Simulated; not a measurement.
# HfRu: one atom moved over a plane

The task, for HfRu: map the energy of atom 2 (Ru) over a plane.

Method: DFT r2SCAN, scalar-relativistic, plane waves, PAW.

### Step 1. Starting point

The structure is cubic, space group Pm-3m (No. 221). The conventional cell has a = 3.225 Å, b = 3.225 Å, c = 3.225 Å, α = 90.00°, β = 90.00°, γ = 90.00°. Hf (site symmetry m-3m) is surrounded by 8 Ru at 2.79 Å. Ru (site symmetry m-3m) has 8 Hf at 2.79 Å in its first shell of neighbours.

Structure file:

```
Hf Ru
1.0
     3.22500    0.00000    0.00000
     0.00000    3.22500    0.00000
     0.00000    0.00000    3.22500
Hf Ru
1 1
Direct
  0.00000 0.00000 0.00000
  0.50000 0.50000 0.50000
```

The cell is taken as given, not relaxed at this level.

### Step 2. Zero of energy

The reference gives a free energy of -21625.4970 eV, pressure 1.09 GPa, largest force 0.000 eV/Å and gap on the mesh none (metal). It was computed beforehand with the settings of the runs below.

### Step 3. Next: one atom moved over a plane

Atom 2 (Ru) is moved by p along (1.000, 0.000, 0.000) and q along (0.000, 1.000, 0.000) (Å), all else fixed; its images in the other cells move with it. Points alike by symmetry are run once.

### Step 4. p = -0.300, q = -0.300

File input.yaml:

```yaml
crystal:
  lattice:
    - [3.225, 0.0, 0.0]
    - [0.0, 3.225, 0.0]
    - [0.0, 0.0, 3.225]
  atoms:
    - { symbol: Hf, position: [0.0, 0.0, 0.0] }
    - { symbol: Ru, position: [0.4069767442, 0.4069767442, 0.5] }
basis:
  ecutwfc: 500
kpoints:
  mp_grid: { grid: [14, 14, 14] }
hamiltonian:
  xc: r2scan
scf:
  occupations: { method: gaussian, width: 0.15 }
output:
  forces: true
  stress: true
  eigenvalues: true
```

The run is started by

```console
dft run input.yaml --threads 1 --pin off --max-ram 2560MiB --backend cpu --events-out ev --progress --plain --runs-dir out
```

The program printed, cut to the lines that bear on the results:

```text
Warning: RAYON_NUM_THREADS=1 ignored (pool sized by the plan → 1); use --threads N
[...]
Pseudopotentials: kind: paw
Pseudopotential: Hf, paw, valence charge 26, recommended cutoff 500 eV (meta_gga), Hf.paw
Pseudopotential: Ru, paw, valence charge 16, recommended cutoff 500 eV (meta_gga), Ru.paw
Functional definition: r2SCAN
[...]
Crystal: 2 atoms, lattice volume = 33.542 Å³
Basis set: ecut = 500 eV, 847 PW (Γ), exchange–correlation on 96×96×96 points (64 copies of the dense FFT grid, shifted against one another)
Bands: 26, of which v1, the nominal top of the filled ones, is band 21 counted from 1 (20 counted from 0)
Symmetry: 4 space group operations
Space group: Amm2 (ITA 38), of the structure as read, at distance tolerance 3.2e-5 Å
k-points: 456 of 2744 (time reversal used)
[...]
SCF iter   1: F=—  HF=-21624.832683 eV  |F-HF|=—  |Δ(HF+E_count)|=         —  Δρ=1.26e-2  dr2=4.18e-2  dr2_τ=4.69e-2  ethr=1.77e-3  ⟨swp⟩=4.2  Hψ=41583  notcnv=0
[...]
SCF iter   8: F=-21624.848612 eV  HF=-21624.848612 eV  |F-HF|=2.07e-9  |Δ(HF+E_count)|=   4.42e-8  Δρ=6.81e-6  dr2=2.16e-8  dr2_τ=1.65e-9  ethr=2.38e-10  ⟨swp⟩=6.7  Hψ=51463  notcnv=0
[...]
SCF converged after 8 iterations
Free energy (F): -21624.848612 eV
[...]
E sigma→0 (E₀):  -21624.846298 eV
Entropy (-TS):   -0.004628 eV (-2.314 meV/atom)
Fermi energy:    23.030911 eV
[...]
--- Forces (eV/Å), atoms counted from 1 ---
  atom   1  Hf    -2.35871711    -2.35871711     0.00000000
  atom   2  Ru     2.35863885     2.35863885     0.00000000
[...]
--- Stress (GPa, compression-positive) ---
       10.953039       6.298334       0.000000
        6.298334      10.953039       0.000000
        0.000000       0.000000      15.679807
  P = ⅓ Tr σ = 12.5286 GPa (125.286 kbar)
--- Band table (eV; the first three rows and the last of 456) ---
  k-point 0: bands = ["-51.8869", "-40.7945", "-21.1722", "-21.1650", "-21.0702", "-8.7160", "-8.7004", "-8.6740", "10.8135", "10.8188", "10.8206", "10.8376", "10.8385", "10.8414", "10.8514", "14.7285", "17.4797", "17.9312", "20.5797", "21.3250", "21.3458", "24.1164", "25.2604", [...]
[...]
```

Run time: 77 s. Hardware: 1 thread of Arm Neoverse V1, shared host; peak memory 0.76 GiB.

### Step 5. Point p = -0.300, q = 0.000

input.yaml: that of step 4 with these lines changed.

```diff
@@ -7,3 +7,3 @@
     - { symbol: Hf, position: [0.0, 0.0, 0.0] }
-    - { symbol: Ru, position: [0.4069767442, 0.4069767442, 0.5] }
+    - { symbol: Ru, position: [0.4069767442, 0.5, 0.5] }
 basis:
```

The run is started by

```console
dft run input.yaml --threads 1 --pin off --max-ram 2560MiB --backend cpu --events-out ev --progress --plain --runs-dir out
```

The program printed, cut to the lines that bear on the results:

```text
Warning: RAYON_NUM_THREADS=1 ignored (pool sized by the plan → 1); use --threads N
[...]
[... 4 set-up lines as earlier in the session ...]
[...]
Crystal: 2 atoms, lattice volume = 33.542 Å³
Basis set: ecut = 500 eV, 847 PW (Γ), exchange–correlation on 96×96×96 points (64 copies of the dense FFT grid, shifted against one another)
Bands: 26, of which v1, the nominal top of the filled ones, is band 21 counted from 1 (20 counted from 0)
Symmetry: 8 space group operations
Space group: P4mm (ITA 99), of the structure as read, at distance tolerance 3.2e-5 Å
k-points: 288 of 2744 (time reversal used)
[...]
SCF iter   8: F=-21625.193725 eV  HF=-21625.193725 eV  |F-HF|=6.45e-8  |Δ(HF+E_count)|=   4.29e-8  Δρ=1.21e-5  dr2=8.56e-8  dr2_τ=7.79e-9  ethr=2.38e-10  ⟨swp⟩=5.7  Hψ=28619  notcnv=0
the search or the solves at the SCF's close seem to have found levels that the self-consistency loop had missed (the run counts 1). By its estimate they hold under 1e-12 electrons; where the run keeps them, the occupations were computed again with them
[...]
SCF converged after 8 iterations
Free energy (F): -21625.193725 eV
[...]
E sigma→0 (E₀):  -21625.191316 eV
Entropy (-TS):   -0.004817 eV (-2.408 meV/atom)
Fermi energy:    23.093419 eV
[...]
--- Forces (eV/Å), atoms counted from 1 ---
  atom   1  Hf    -1.94998790    -0.00000000     0.00000000
  atom   2  Ru     1.94981828    -0.00000000     0.00000000
[...]
--- Stress (GPa, compression-positive) ---
        4.493424       0.000000       0.000000
        0.000000       7.751954       0.000000
        0.000000       0.000000       7.751954
  P = ⅓ Tr σ = 6.6658 GPa (66.658 kbar)
--- Band table (eV; the first three rows and the last of 288) ---
[... band rows left out ...]
[...]
```

Wall time 60 s (1 thread of Arm Neoverse V1, shared host); peak memory 0.63 GiB.

### Step 6. p = -0.300, q = -0.150

input.yaml: that of step 5 with these lines changed.

```diff
@@ -7,3 +7,3 @@
     - { symbol: Hf, position: [0.0, 0.0, 0.0] }
-    - { symbol: Ru, position: [0.4069767442, 0.5, 0.5] }
+    - { symbol: Ru, position: [0.4069767442, 0.4534883721, 0.5] }
 basis:
```

The run is started by

```console
dft run input.yaml --threads 1 --pin off --max-ram 2560MiB --backend cpu --events-out ev --progress --plain --runs-dir out
```

The program printed, cut to the lines that bear on the results:

```text
[...]
SCF converged after 9 iterations
Free energy (F): -21625.109067 eV
[...]
E sigma→0 (E₀):  -21625.106754 eV
Entropy (-TS):   -0.004626 eV (-2.313 meV/atom)
Fermi energy:    23.095139 eV
[...]
--- Forces (eV/Å), atoms counted from 1 ---
  atom   1  Hf    -2.02973130    -1.13456010     0.00000000
  atom   2  Ru     2.02968927     1.13455102     0.00000000
[...]
--- Stress (GPa, compression-positive) ---
        6.098085       3.030323       0.000000
        3.030323       8.756109       0.000000
        0.000000       0.000000       9.816705
  P = ⅓ Tr σ = 8.2236 GPa (82.236 kbar)
--- Band table (eV; the first three rows and the last of 800) ---
  k-point 0: bands = ["-51.8949", "-40.8367", "-21.1482", "-21.1422", "-21.0903", "-8.7456", "-8.7124", "-8.7030", "10.7715", "10.7737", "10.7751", "10.7870", "10.7962", "10.7992", "10.8021", "14.6813", "17.5170", "17.9215", "20.7457", "21.2767", "21.2785", "24.3526", "25.3788", [...]
[...]
```

Wall time 2.6 min (1 thread of Arm Neoverse V1, shared host); peak memory 1.1 GiB.

### Step 7. Point p = -0.150, q = 0.000

input.yaml: that of step 6 with these lines changed.

```diff
@@ -7,3 +7,3 @@
     - { symbol: Hf, position: [0.0, 0.0, 0.0] }
-    - { symbol: Ru, position: [0.4069767442, 0.4534883721, 0.5] }
+    - { symbol: Ru, position: [0.4534883721, 0.5, 0.5] }
 basis:
```

The run is started by

```console
dft run input.yaml --threads 1 --pin off --max-ram 2560MiB --backend cpu --events-out ev --progress --plain --runs-dir out
```

The program printed, cut to the lines that bear on the results:

```text
[...]
SCF converged after 8 iterations
Free energy (F): -21625.419288 eV
[...]
E sigma→0 (E₀):  -21625.417199 eV
Entropy (-TS):   -0.004178 eV (-2.089 meV/atom)
Fermi energy:    22.972046 eV
[...]
--- Forces (eV/Å), atoms counted from 1 ---
  atom   1  Hf    -1.03384224    -0.00000000     0.00000000
  atom   2  Ru     1.03379860    -0.00000000     0.00000000
[...]
--- Stress (GPa, compression-positive) ---
        2.071501       0.000000       0.000000
       -0.000000       2.734935       0.000000
        0.000000       0.000000       2.734935
  P = ⅓ Tr σ = 2.5138 GPa (25.138 kbar)
--- Band table (eV; the first three rows and the last of 288) ---
  k-point 0: bands = ["-51.9265", "-40.8569", "-21.1407", "-21.1407", "-21.1319", "-8.7268", "-8.7152", "-8.7152", "10.7518", "10.7519", "10.7519", "10.7668", "10.7707", "10.7707", "10.7768", "14.6205", "17.6663", "17.7787", "21.0141", "21.1318", "21.1318", "24.9880", "25.3041", [...]
[...]
```

It took 49 s on 1 thread of Arm Neoverse V1, shared host; peak memory 0.62 GiB.

### Step 8. At p = -0.150, q = -0.150

input.yaml: that of step 7 with these lines changed.

```diff
@@ -7,3 +7,3 @@
     - { symbol: Hf, position: [0.0, 0.0, 0.0] }
-    - { symbol: Ru, position: [0.4534883721, 0.5, 0.5] }
+    - { symbol: Ru, position: [0.4534883721, 0.4534883721, 0.5] }
 basis:
```

The run is started by

```console
dft run input.yaml --threads 1 --pin off --max-ram 2560MiB --backend cpu --events-out ev --progress --plain --runs-dir out
```

The program printed, cut to the lines that bear on the results:

```text
Warning: RAYON_NUM_THREADS=1 ignored (pool sized by the plan → 1); use --threads N
[...]
[... 4 set-up lines as earlier in the session ...]
[...]
Crystal: 2 atoms, lattice volume = 33.542 Å³
Basis set: ecut = 500 eV, 847 PW (Γ), exchange–correlation on 96×96×96 points (64 copies of the dense FFT grid, shifted against one another)
Bands: 26, of which v1, the nominal top of the filled ones, is band 21 counted from 1 (20 counted from 0)
[... 2 set-up lines as earlier in the session ...]
k-points: 456 of 2744 (time reversal used)
[...]
SCF iter   1: F=—  HF=-21625.329568 eV  |F-HF|=—  |Δ(HF+E_count)|=         —  Δρ=1.36e-2  dr2=5.48e-2  dr2_τ=4.75e-2  ethr=1.77e-3  ⟨swp⟩=4.2  Hψ=41584  notcnv=0
[...]
SCF iter   9: F=-21625.339877 eV  HF=-21625.339877 eV  |F-HF|=1.84e-8  |Δ(HF+E_count)|=   1.20e-8  Δρ=6.19e-6  dr2=2.38e-8  dr2_τ=2.41e-10  ethr=2.38e-10  ⟨swp⟩=4.0  Hψ=35940  notcnv=0
[...]
SCF converged after 9 iterations
Free energy (F): -21625.339877 eV
[...]
E sigma→0 (E₀):  -21625.337476 eV
Entropy (-TS):   -0.004802 eV (-2.401 meV/atom)
Fermi energy:    23.015261 eV
[...]
--- Forces (eV/Å), atoms counted from 1 ---
  atom   1  Hf    -1.05182266    -1.05182266     0.00000000
  atom   2  Ru     1.05178541     1.05178541     0.00000000
[...]
--- Stress (GPa, compression-positive) ---
        3.765111       1.416497       0.000000
        1.416497       3.765111       0.000000
        0.000000       0.000000       4.512093
  P = ⅓ Tr σ = 4.0141 GPa (40.141 kbar)
--- Band table (eV; the first three rows and the last of 456) ---
[... band rows left out ...]
[...]
```

It took 87 s on 1 thread of Arm Neoverse V1, shared host; peak memory 0.76 GiB.

### Step 9. Results of the scan

Energy above the undisturbed cell in eV/cell; points alike by symmetry are filled in, and a dash was not computed:

```
 p \ q  -0.300  -0.150  0.000  0.150  0.300
-0.300   0.648   0.388  0.303  0.388  0.648
-0.150   0.388   0.157  0.078  0.157  0.388
 0.000   0.303   0.078  0.000  0.078  0.303
 0.150   0.388   0.157  0.078  0.157  0.388
 0.300   0.648   0.388  0.303  0.388  0.648
```

Pressure in GPa:

| p \ q | -0.300 | -0.150 | 0.000 | 0.150 | 0.300 |
| --- | --- | --- | --- | --- | --- |
| -0.300 | 12.5 | 8.2 | 6.7 | 8.2 | 12.5 |
| -0.150 | 8.2 | 4.0 | 2.5 | 4.0 | 8.2 |
| 0.000 | 6.7 | 2.5 | 1.1 | 2.5 | 6.7 |
| 0.150 | 8.2 | 4.0 | 2.5 | 4.0 | 8.2 |
| 0.300 | 12.5 | 8.2 | 6.7 | 8.2 | 12.5 |

### Step 10. Summary of results

| quantity | value |
| --- | --- |
| highest point | 0.648 eV/cell at (p, q) = (-0.300, -0.300) |
| lowest point away from the origin | 0.078 eV/cell at (-0.150, 0.000) |

No computed point lies below the origin. The runs treat Hf without spin-orbit coupling.
